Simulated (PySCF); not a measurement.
**Si₅H₁₂: NMR shifts and electronic excitations in gas and solvents**

Aim: compute the NMR shifts and electronic excitations of Si₅H₁₂ (`[SiH3][SiH2][SiH]([SiH3])[SiH3]`), and see what a dielectric continuum does where one was used.

The runs use PySCF 2.14.0, with density-fitted response routines of our own; the level of theory stands in each step. All values are computed, except where a source is named. Atoms count from 0, in the outputs and in this text.

**What was measured.**

C. Corminboeuf, T. Heine, J. Weber, Chem. Phys. Lett. 357 (2002) 1 reports: ²⁹Si shift of Si3, Si4 against TMS (phase not stated) -94.1 ppm; ²⁹Si shift of Si2 against TMS (phase not stated) -131.5 ppm; ²⁹Si shift of Si1 against TMS (phase not stated) -106.9 ppm; ²⁹Si shift of Si0 against TMS (phase not stated) -99 ppm.

How close the calculation comes is told below.

### Step 1. Starting geometry

17 atoms, charge 0, multiplicity 1; geometry from: GFN2-xTB. The atoms were then displaced at random by about 0.01 Å, so the start is not that level's minimum.

Bonds of the start (Å): Si0–Si1 2.29, Si1–Si2 2.34, Si2–Si3 2.38, Si2–Si4 2.32, Si0–H5 1.50, Si0–H6 1.46, Si0–H7 1.45, Si1–H8 1.50, Si1–H9 1.47, Si2–H10 1.47, Si3–H11 1.45, Si3–H12 1.44, Si3–H13 1.46, Si4–H14 1.46, Si4–H15 1.46, Si4–H16 1.47.

### Step 2. Optimising the geometry at PBE0-D3(BJ)/def2-SVP

The job: settings as JSON, then the geometry in Å.

```
{"job": {"xc": "PBE0", "basis": "def2-SVP", "d3": "d3bj", "grid": 1, "shake": 0.01, "kind": "geom"}, "charge": 0, "multiplicity": 1}
Si    -2.937000    -1.335060    -0.136530
Si    -0.735180    -1.349170     0.478310
Si     0.649610     0.295170    -0.433260
Si     2.968220    -0.237170    -0.399410
Si     0.230580     2.398470     0.447080
H     -3.406210     0.071340    -0.385790
H     -3.185080    -2.051280    -1.382480
H     -3.860950    -1.865120     0.847740
H     -0.633850    -1.241510     1.967500
H     -0.168250    -2.680580     0.216600
H      0.280420     0.371540    -1.849640
H      3.250330    -1.455790    -1.142110
H      3.767850     0.820620    -0.957900
H      3.375990    -0.465570     0.983870
H      1.333040     3.336370     0.259170
H     -0.955780     3.055990    -0.105570
H      0.009750     2.343600     1.901540
```

Command:

```
$ OMP_NUM_THREADS=1 python probes_run.py task.json out
```

This one command runs all jobs of the session in turn.

Standard output:

```text
step   0  E = -1453.59269398  max force = 0.021897
step   1  E = -1453.60309679  max force = 0.004007
step   2  E = -1453.60345574  max force = 0.002446
step   3  E = -1453.60387221  max force = 0.001257
step   4  E = -1453.60403819  max force = 0.001651
step   5  E = -1453.60431447  max force = 0.002200
step   6  E = -1453.60445629  max force = 0.001678
step   7  E = -1453.60466149  max force = 0.001166
step   8  E = -1453.60483161  max force = 0.001878
step   9  E = -1453.60501768  max force = 0.001455
step  10  E = -1453.60509550  max force = 0.000832
step  11  E = -1453.60511684  max force = 0.000370
step  12  E = -1453.60512591  max force = 0.000242
optimisation converged
```

Wall time 4.8 min (1 thread of Intel Xeon at 2.50GHz, shared host); peak memory 0.61 GiB.

Step by step:

| step | energy from step 0 (eV) | largest force component (eV/Å) |
| --- | --- | --- |
| 0 | 0.0000 | 1.1260 |
| 1 | -0.2831 | 0.2060 |
| 2 | -0.2928 | 0.1258 |
| 3 | -0.3042 | 0.0646 |
| 4 | -0.3087 | 0.0849 |
| 5 | -0.3162 | 0.1131 |
| 6 | -0.3201 | 0.0863 |
| 7 | -0.3257 | 0.0600 |
| 8 | -0.3303 | 0.0966 |
| 9 | -0.3353 | 0.0748 |
| 10 | -0.3375 | 0.0428 |
| 11 | -0.3380 | 0.0190 |
| 12 | -0.3383 | 0.0124 |

Close pairs (by a distance rule), those that changed most:

| bond | before (Å) | after (Å) | change (Å) |
| --- | --- | --- | --- |
| Si0–Si1 | 2.286 | 2.345 | +0.059 |
| Si3–H12 | 1.439 | 1.496 | +0.057 |
| Si0–H7 | 1.450 | 1.496 | +0.045 |
| Si3–H11 | 1.455 | 1.495 | +0.041 |
| Si0–H6 | 1.458 | 1.495 | +0.037 |
| Si4–H14 | 1.460 | 1.495 | +0.036 |
| Si3–H13 | 1.460 | 1.496 | +0.036 |
| Si2–Si3 | 2.379 | 2.344 | -0.036 |

The end geometry stands in the next job.

| at the end point | value |
| --- | --- |
| point group (found at 0.08 Å tolerance) | C1 |
| rotational constants (GHz, main isotopes) | 1.838, 0.781, 0.590 |
| dipole moment (D) | 0.11 |

### Step 3. Nuclear shieldings: PBE0/pcSseg-1 in chloroform

The job: settings as JSON, then the geometry in Å.

```
{"job": {"kind": "nmr", "xc": "PBE0", "basis": "pcSseg-1", "solvent": "chloroform", "pop": true}, "charge": 0, "multiplicity": 1}
Si    -2.891527    -1.058948     0.010607
Si    -0.614466    -1.482478     0.376418
Si     0.683843     0.184129    -0.641319
Si     2.950431    -0.197915    -0.184266
Si     0.056507     2.260844     0.249488
H     -3.239073     0.289363     0.556947
H     -3.174712    -1.067656    -1.457793
H     -3.750192    -2.086655     0.676293
H     -0.331891    -1.464552     1.847465
H     -0.247385    -2.830225    -0.163624
H      0.443799     0.175246    -2.121084
H      3.374547    -1.539546    -0.690547
H      3.808184     0.852303    -0.815740
H      3.151611    -0.155579     1.297332
H      0.917629     3.354897    -0.296343
H     -1.372776     2.563521    -0.069761
H      0.218148     2.215615     1.735874
```

Level: GIAO PBE0/pcSseg-1 NMR shielding, non-relativistic, IEF-PCM chloroform.

Standard output:

```text
coarse grid: 15560 points
cycle   1  E = -1453.9628072827  dE = -4.268e-01  |g| = 1.546e-01  |ddm| = 3.543e+00
cycle   2  E = -1453.9677255424  dE = -4.918e-03  |g| = 6.833e-02  |ddm| = 2.689e-01
cycle   3  E = -1453.9684325509  dE = -7.070e-04  |g| = 1.636e-02  |ddm| = 9.555e-02
cycle   4  E = -1453.9685169964  dE = -8.445e-05  |g| = 5.906e-03  |ddm| = 3.420e-02
cycle   5  E = -1453.9685303427  dE = -1.335e-05  |g| = 8.752e-04  |ddm| = 1.058e-02
cycle   6  E = -1453.9685305690  dE = -2.263e-07  |g| = 1.471e-04  |ddm| = 1.485e-03
final grid: 124096 points
cycle   7  E = -1453.9944285162  dE = -1.100e-05  |g| = 2.185e-03  |ddm| = 1.346e-02
cycle   8  E = -1453.9944286916  dE = -1.754e-07  |g| = 1.125e-03  |ddm| = 2.775e-03
cycle   9  E = -1453.9944288962  dE = -2.046e-07  |g| = 2.360e-04  |ddm| = 1.560e-03
cycle  10  E = -1453.9944289178  dE = -2.158e-08  |g| = 2.555e-05  |ddm| = 4.071e-04
cycle  11  E = -1453.9944289180  dE = -1.605e-10  |g| = 7.949e-06  |ddm| = 4.832e-05
converged SCF energy = -1453.9944289180

GIAO shielding tensors (ppm)
atom      isotropic    diamagn.    paramagn.     s11        s22        s33       span
  0 Si     456.517     880.075    -423.559    448.672    456.581    464.298     15.625
  1 Si     463.147     881.911    -418.764    453.436    465.695    470.311     16.875
  2 Si     482.777     883.112    -400.336    472.218    480.669    495.443     23.225
  3 Si     451.214     880.062    -428.848    439.896    446.324    467.421     27.525
  4 Si     454.509     880.874    -426.366    447.380    450.294    465.853     18.473
  5 H       27.626      29.490      -1.864     23.563     27.226     32.090      8.528
  6 H       27.703      29.068      -1.365     24.335     25.962     32.811      8.476
  7 H       27.527      28.178      -0.651     23.916     24.932     33.734      9.819
  8 H       27.852      30.536      -2.684     24.424     26.177     32.954      8.529
  9 H       27.644      30.086      -2.442     23.563     25.826     33.543      9.979
 10 H       28.070      30.941      -2.871     24.484     25.600     34.126      9.642
 11 H       27.495      28.842      -1.346     23.759     25.575     33.151      9.392
 12 H       27.478      28.704      -1.227     23.702     25.343     33.388      9.686
 13 H       27.707      29.175      -1.468     24.493     26.017     32.612      8.119
 14 H       27.571      29.320      -1.749     23.823     25.394     33.495      9.672
 15 H       27.472      29.910      -2.437     23.271     26.528     32.618      9.347
 16 H       27.777      29.913      -2.136     24.797     25.865     32.670      7.873
```

Wall time 55 s (1 thread of Intel Xeon at 2.50GHz, shared host); peak memory 0.97 GiB.

Shifts follow as δ = σ(reference) − σ, with reference shieldings (ppm) from runs at the same level and on the same kind of geometry: ¹H TMS 31.25, ²⁹Si TMS 351.9. The references are single molecules in the same continuum. Atoms listed in one row are averaged.

| atoms | environment | σ (ppm) | δ (ppm) | measured |
| --- | --- | --- | --- | --- |
| H11, H12, H13, H14, H15, H16 | hydrogen on a silicon bonded to Si | 27.58 | 3.66 | – |
| H5, H6, H7 | hydrogen on a silicon bonded to Si | 27.62 | 3.63 | – |
| H8, H9 | hydrogen on a silicon bonded to 2 Si | 27.75 | 3.50 | – |
| H10 | hydrogen on a silicon bonded to 3 Si | 28.07 | 3.18 | – |
| Si3, Si4 | silicon bonded to Si, 3 H | 452.9 | -101.0 | -94.1 |
| Si0 | silicon bonded to Si, 3 H | 456.5 | -104.7 | -99.0 |
| Si1 | silicon bonded to 2 Si, 2 H | 463.1 | -111.3 | -106.9 |
| Si2 | silicon bonded to 3 Si, H | 482.8 | -130.9 | -131.5 |

Measured values: C. Corminboeuf, T. Heine, J. Weber, Chem. Phys. Lett. 357 (2002) 1, against TMS.

The run also stored atomic charges by several schemes (e):

| atoms | Mulliken | IAO | Hirshfeld | ESP fit |
| --- | --- | --- | --- | --- |
| Si0 | 0.22 | 0.29 | 0.21 | 0.19 |
| Si1 | 0.04 | 0.16 | 0.14 | 0.12 |
| Si2 | -0.27 | 0.01 | 0.08 | 0.05 |
| Si3, Si4 | 0.26 | 0.30 | 0.21 | 0.18 |

Mayer bond orders: Si0–Si1 0.90, Si1–Si2 0.86, Si2–Si3 0.89, Si2–Si4 0.88.

### Step 4. Shielding tensors: PBE0/pcSseg-1 in dichloromethane

Settings changed since step 3:

```diff
@@ -1,2 +1,2 @@
-{"job": {"kind": "nmr", "xc": "PBE0", "basis": "pcSseg-1", "solvent": "chloroform", "pop": true}, "charge": 0, "multiplicity": 1}
+{"job": {"kind": "nmr", "xc": "PBE0", "basis": "pcSseg-1", "solvent": "dichloromethane", "pop": false}, "charge": 0, "multiplicity": 1}
 Si    -2.891527    -1.058948     0.010607
```

Method: GIAO PBE0/pcSseg-1 NMR shielding, non-relativistic, IEF-PCM dichloromethane.

Standard output:

```text
coarse grid: 15560 points
cycle   1  E = -1453.9629107460  dE = -4.269e-01  |g| = 1.543e-01  |ddm| = 3.543e+00
cycle   2  E = -1453.9678589285  dE = -4.948e-03  |g| = 6.742e-02  |ddm| = 2.700e-01
cycle   3  E = -1453.9685353157  dE = -6.764e-04  |g| = 1.575e-02  |ddm| = 9.279e-02
cycle   4  E = -1453.9686124863  dE = -7.717e-05  |g| = 5.682e-03  |ddm| = 3.289e-02
cycle   5  E = -1453.9686248699  dE = -1.238e-05  |g| = 8.466e-04  |ddm| = 1.025e-02
cycle   6  E = -1453.9686250800  dE = -2.101e-07  |g| = 1.464e-04  |ddm| = 1.442e-03
final grid: 124096 points
cycle   7  E = -1453.9945235019  dE = -1.101e-05  |g| = 2.181e-03  |ddm| = 1.346e-02
cycle   8  E = -1453.9945236851  dE = -1.832e-07  |g| = 1.110e-03  |ddm| = 2.759e-03
cycle   9  E = -1453.9945238799  dE = -1.948e-07  |g| = 2.254e-04  |ddm| = 1.511e-03
cycle  10  E = -1453.9945238994  dE = -1.956e-08  |g| = 2.549e-05  |ddm| = 3.894e-04
cycle  11  E = -1453.9945238996  dE = -1.573e-10  |g| = 7.837e-06  |ddm| = 4.917e-05
converged SCF energy = -1453.9945238996

GIAO shielding tensors (ppm)
atom      isotropic    diamagn.    paramagn.     s11        s22        s33       span
  0 Si     456.404     880.074    -423.670    448.541    456.406    464.264     15.722
  1 Si     462.972     881.896    -418.924    453.238    465.509    470.168     16.930
  2 Si     482.544     883.091    -400.548    472.033    480.458    495.140     23.106
  3 Si     451.116     880.060    -428.944    439.772    446.203    467.373     27.601
  4 Si     454.385     880.870    -426.485    447.242    450.116    465.796     18.554
  5 H       27.630      29.502      -1.872     23.568     27.231     32.090      8.521
  6 H       27.706      29.076      -1.370     24.342     25.966     32.810      8.468
  7 H       27.532      28.186      -0.654     23.923     24.938     33.733      9.810
  8 H       27.852      30.536      -2.684     24.428     26.178     32.949      8.522
  9 H       27.645      30.084      -2.439     23.567     25.828     33.539      9.972
 10 H       28.066      30.932      -2.866     24.481     25.597     34.119      9.638
 11 H       27.500      28.851      -1.351     23.767     25.581     33.151      9.384
 12 H       27.481      28.712      -1.231     23.708     25.348     33.387      9.678
 13 H       27.711      29.185      -1.474     24.500     26.022     32.611      8.111
 14 H       27.574      29.326      -1.752     23.829     25.399     33.493      9.665
 15 H       27.477      29.920      -2.443     23.278     26.534     32.618      9.339
 16 H       27.780      29.920      -2.140     24.803     25.869     32.667      7.864
```

Wall time 59 s (1 thread of Intel Xeon at 2.50GHz, shared host); peak memory 1.1 GiB.

In short: δ Si3 -100.9, Si0 -104.6, Si1 -111.2, Si2 -130.7, H11 3.66, H5 3.62 ppm (means over like atoms).

### Step 5. NMR shieldings: PBE0/pcSseg-1 in dimethylsulfoxide

Settings changed since step 4:

```diff
@@ -1,2 +1,2 @@
-{"job": {"kind": "nmr", "xc": "PBE0", "basis": "pcSseg-1", "solvent": "dichloromethane", "pop": false}, "charge": 0, "multiplicity": 1}
+{"job": {"kind": "nmr", "xc": "PBE0", "basis": "pcSseg-1", "solvent": "dimethylsulfoxide", "pop": false}, "charge": 0, "multiplicity": 1}
 Si    -2.891527    -1.058948     0.010607
```

Method: GIAO PBE0/pcSseg-1 NMR shielding, non-relativistic, IEF-PCM dimethylsulfoxide.

Standard output:

```text
coarse grid: 15560 points
cycle   1  E = -1453.9630153478  dE = -4.269e-01  |g| = 1.539e-01  |ddm| = 3.542e+00
cycle   2  E = -1453.9679946028  dE = -4.979e-03  |g| = 6.649e-02  |ddm| = 2.712e-01
cycle   3  E = -1453.9686403745  dE = -6.458e-04  |g| = 1.514e-02  |ddm| = 9.006e-02
cycle   4  E = -1453.9687107214  dE = -7.035e-05  |g| = 5.452e-03  |ddm| = 3.169e-02
cycle   5  E = -1453.9687221514  dE = -1.143e-05  |g| = 8.193e-04  |ddm| = 9.924e-03
cycle   6  E = -1453.9687223468  dE = -1.954e-07  |g| = 1.464e-04  |ddm| = 1.405e-03
final grid: 124096 points
cycle   7  E = -1453.9946212877  dE = -1.102e-05  |g| = 2.176e-03  |ddm| = 1.346e-02
cycle   8  E = -1453.9946214785  dE = -1.908e-07  |g| = 1.095e-03  |ddm| = 2.748e-03
cycle   9  E = -1453.9946216637  dE = -1.852e-07  |g| = 2.152e-04  |ddm| = 1.465e-03
cycle  10  E = -1453.9946216813  dE = -1.767e-08  |g| = 2.552e-05  |ddm| = 3.731e-04
cycle  11  E = -1453.9946216815  dE = -1.610e-10  |g| = 7.758e-06  |ddm| = 5.088e-05
converged SCF energy = -1453.9946216815

GIAO shielding tensors (ppm)
atom      isotropic    diamagn.    paramagn.     s11        s22        s33       span
  0 Si     456.281     880.072    -423.790    448.402    456.218    464.224     15.821
  1 Si     462.783     881.880    -419.097    453.025    465.309    470.015     16.990
  2 Si     482.293     883.069    -400.776    471.835    480.231    494.813     22.979
  3 Si     451.011     880.058    -429.047    439.639    446.075    467.319     27.680
  4 Si     454.249     880.864    -426.615    447.094    449.921    465.732     18.638
  5 H       27.634      29.514      -1.880     23.575     27.237     32.089      8.514
  6 H       27.710      29.085      -1.375     24.349     25.971     32.809      8.460
  7 H       27.536      28.193      -0.657     23.932     24.944     33.732      9.800
  8 H       27.852      30.535      -2.683     24.432     26.180     32.945      8.513
  9 H       27.646      30.082      -2.436     23.572     25.831     33.536      9.964
 10 H       28.061      30.921      -2.860     24.478     25.594     34.112      9.634
 11 H       27.505      28.861      -1.356     23.776     25.588     33.151      9.375
 12 H       27.485      28.719      -1.235     23.715     25.353     33.385      9.670
 13 H       27.714      29.195      -1.481     24.507     26.027     32.609      8.103
 14 H       27.577      29.332      -1.755     23.835     25.405     33.492      9.657
 15 H       27.482      29.931      -2.450     23.287     26.541     32.618      9.331
 16 H       27.782      29.928      -2.146     24.810     25.872     32.665      7.855
```

It took 50 s on 1 thread of Intel Xeon at 2.50GHz, shared host; peak memory 0.98 GiB.

Key values: δ Si3 -100.9, Si0 -104.5, Si1 -111.0, Si2 -130.5, H11 3.65, H5 3.61 ppm (means over like atoms).

### Step 6. Nuclear shieldings: WP04/pcSseg-1 in chloroform

Settings changed since step 5:

```diff
@@ -1,2 +1,2 @@
-{"job": {"kind": "nmr", "xc": "PBE0", "basis": "pcSseg-1", "solvent": "dimethylsulfoxide", "pop": false}, "charge": 0, "multiplicity": 1}
+{"job": {"kind": "nmr", "xc": "WP04", "basis": "pcSseg-1", "solvent": "chloroform", "pop": false}, "charge": 0, "multiplicity": 1}
 Si    -2.891527    -1.058948     0.010607
```

With the program's defaults for keys left out, this is: GIAO WP04/pcSseg-1 NMR shielding, non-relativistic, IEF-PCM chloroform.

Standard output:

```text
coarse grid: 15560 points
cycle   1  E = -1471.2995236993  dE = -5.025e-01  |g| = 2.939e-01  |ddm| = 3.625e+00
cycle   2  E = -1471.3117232779  dE = -1.220e-02  |g| = 1.188e-01  |ddm| = 5.244e-01
cycle   3  E = -1471.3129878315  dE = -1.265e-03  |g| = 1.097e-02  |ddm| = 1.108e-01
cycle   4  E = -1471.3130095235  dE = -2.169e-05  |g| = 4.532e-03  |ddm| = 2.051e-02
cycle   5  E = -1471.3130150172  dE = -5.494e-06  |g| = 7.622e-04  |ddm| = 6.961e-03
final grid: 124096 points
cycle   6  E = -1471.3396502429  dE = -6.584e-06  |g| = 2.658e-03  |ddm| = 1.477e-02
cycle   7  E = -1471.3396505468  dE = -3.039e-07  |g| = 1.881e-03  |ddm| = 5.024e-03
cycle   8  E = -1471.3396512908  dE = -7.440e-07  |g| = 1.918e-04  |ddm| = 2.570e-03
cycle   9  E = -1471.3396513063  dE = -1.555e-08  |g| = 4.443e-05  |ddm| = 3.763e-04
cycle  10  E = -1471.3396513070  dE = -6.098e-10  |g| = 9.016e-06  |ddm| = 7.458e-05
converged SCF energy = -1471.3396513070

GIAO shielding tensors (ppm)
atom      isotropic    diamagn.    paramagn.     s11        s22        s33       span
  0 Si     424.058     882.331    -458.274    414.926    420.393    436.853     21.927
  1 Si     425.229     885.160    -459.932    417.331    422.899    435.457     18.126
  2 Si     438.275     886.941    -448.666    431.448    437.775    445.604     14.156
  3 Si     420.465     882.220    -461.754    407.809    414.108    439.479     31.670
  4 Si     422.408     883.484    -461.076    412.608    416.431    438.186     25.578
  5 H       28.483      31.243      -2.760     24.838     28.059     32.553      7.715
  6 H       28.541      30.379      -1.838     25.517     26.952     33.154      7.638
  7 H       28.373      28.712      -0.339     25.166     25.979     33.975      8.809
  8 H       28.685      32.340      -3.655     25.652     27.114     33.290      7.638
  9 H       28.508      31.227      -2.720     24.905     26.822     33.795      8.890
 10 H       28.925      32.484      -3.559     25.716     26.730     34.328      8.612
 11 H       28.358      29.848      -1.490     25.008     26.589     33.477      8.469
 12 H       28.340      29.457      -1.116     24.968     26.378     33.675      8.707
 13 H       28.547      30.647      -2.100     25.655     26.957     33.029      7.374
 14 H       28.413      30.251      -1.838     25.039     26.420     33.779      8.740
 15 H       28.341      31.565      -3.224     24.573     27.441     33.008      8.435
 16 H       28.600      31.660      -3.060     25.928     26.820     33.051      7.122
```

Run time: 51 s. Hardware: 1 thread of Intel Xeon at 2.50GHz, shared host; peak memory 1 GiB.

In short: δ Si3 -82.8, Si0 -85.4, Si1 -86.6, Si2 -99.6, H11 3.11, H5 3.08 ppm (means over like atoms).

### Step 7. NMR shieldings: wB97X-D/pcSseg-1 in chloroform

Settings changed since step 6:

```diff
@@ -1,2 +1,2 @@
-{"job": {"kind": "nmr", "xc": "WP04", "basis": "pcSseg-1", "solvent": "chloroform", "pop": false}, "charge": 0, "multiplicity": 1}
+{"job": {"kind": "nmr", "xc": "wB97X-D", "basis": "pcSseg-1", "solvent": "chloroform", "pop": false}, "charge": 0, "multiplicity": 1}
 Si    -2.891527    -1.058948     0.010607
```

Method: GIAO wB97X-D/pcSseg-1 NMR shielding, non-relativistic, IEF-PCM chloroform.

Standard output:

```text
coarse grid: 15560 points
cycle   1  E = -1454.5444355506  dE = -5.057e-01  |g| = 2.042e-01  |ddm| = 3.517e+00
cycle   2  E = -1454.5602973097  dE = -1.586e-02  |g| = 8.034e-02  |ddm| = 3.682e-01
cycle   3  E = -1454.5621105714  dE = -1.813e-03  |g| = 2.267e-02  |ddm| = 1.497e-01
cycle   4  E = -1454.5623080409  dE = -1.975e-04  |g| = 4.001e-03  |ddm| = 5.522e-02
cycle   5  E = -1454.5623147202  dE = -6.679e-06  |g| = 1.183e-03  |ddm| = 1.201e-02
final grid: 124096 points
cycle   6  E = -1454.6013807394  dE = -3.433e-05  |g| = 3.305e-03  |ddm| = 1.944e-02
cycle   7  E = -1454.6013821586  dE = -1.419e-06  |g| = 1.289e-03  |ddm| = 5.281e-03
cycle   8  E = -1454.6013823291  dE = -1.705e-07  |g| = 1.740e-04  |ddm| = 1.060e-03
cycle   9  E = -1454.6013823491  dE = -2.006e-08  |g| = 3.807e-05  |ddm| = 7.607e-04
cycle  10  E = -1454.6013823500  dE = -8.381e-10  |g| = 1.091e-05  |ddm| = 1.180e-04
converged SCF energy = -1454.6013823500

GIAO shielding tensors (ppm)
atom      isotropic    diamagn.    paramagn.     s11        s22        s33       span
  0 Si     456.453     879.916    -423.464    449.431    456.629    463.297     13.866
  1 Si     464.810     882.039    -417.229    455.440    468.124    470.867     15.427
  2 Si     485.041     883.397    -398.356    474.601    482.359    498.163     23.563
  3 Si     451.828     879.887    -428.059    441.596    447.700    466.189     24.593
  4 Si     454.917     880.810    -425.893    448.594    451.233    464.924     16.330
  5 H       27.781      29.735      -1.955     23.742     27.367     32.233      8.492
  6 H       27.846      29.221      -1.375     24.485     26.119     32.933      8.448
  7 H       27.684      28.187      -0.503     24.090     25.111     33.852      9.762
  8 H       28.031      30.822      -2.791     24.622     26.340     33.131      8.509
  9 H       27.837      30.238      -2.401     23.793     26.006     33.711      9.917
 10 H       28.269      31.199      -2.930     24.703     25.807     34.298      9.595
 11 H       27.658      28.936      -1.278     23.929     25.761     33.284      9.355
 12 H       27.650      28.756      -1.106     23.896     25.539     33.514      9.618
 13 H       27.856      29.356      -1.500     24.631     26.183     32.756      8.125
 14 H       27.728      29.412      -1.685     23.986     25.574     33.623      9.637
 15 H       27.644      30.139      -2.495     23.479     26.695     32.758      9.279
 16 H       27.926      30.159      -2.233     24.941     26.031     32.806      7.865
```

It took 71 s on 1 thread of Intel Xeon at 2.50GHz, shared host; peak memory 1 GiB.

This run: δ Si3 -100.6, Si0 -103.6, Si1 -112.0, Si2 -132.2, H11 3.62, H5 3.59 ppm (means over like atoms).

[end of part 1 of 2]
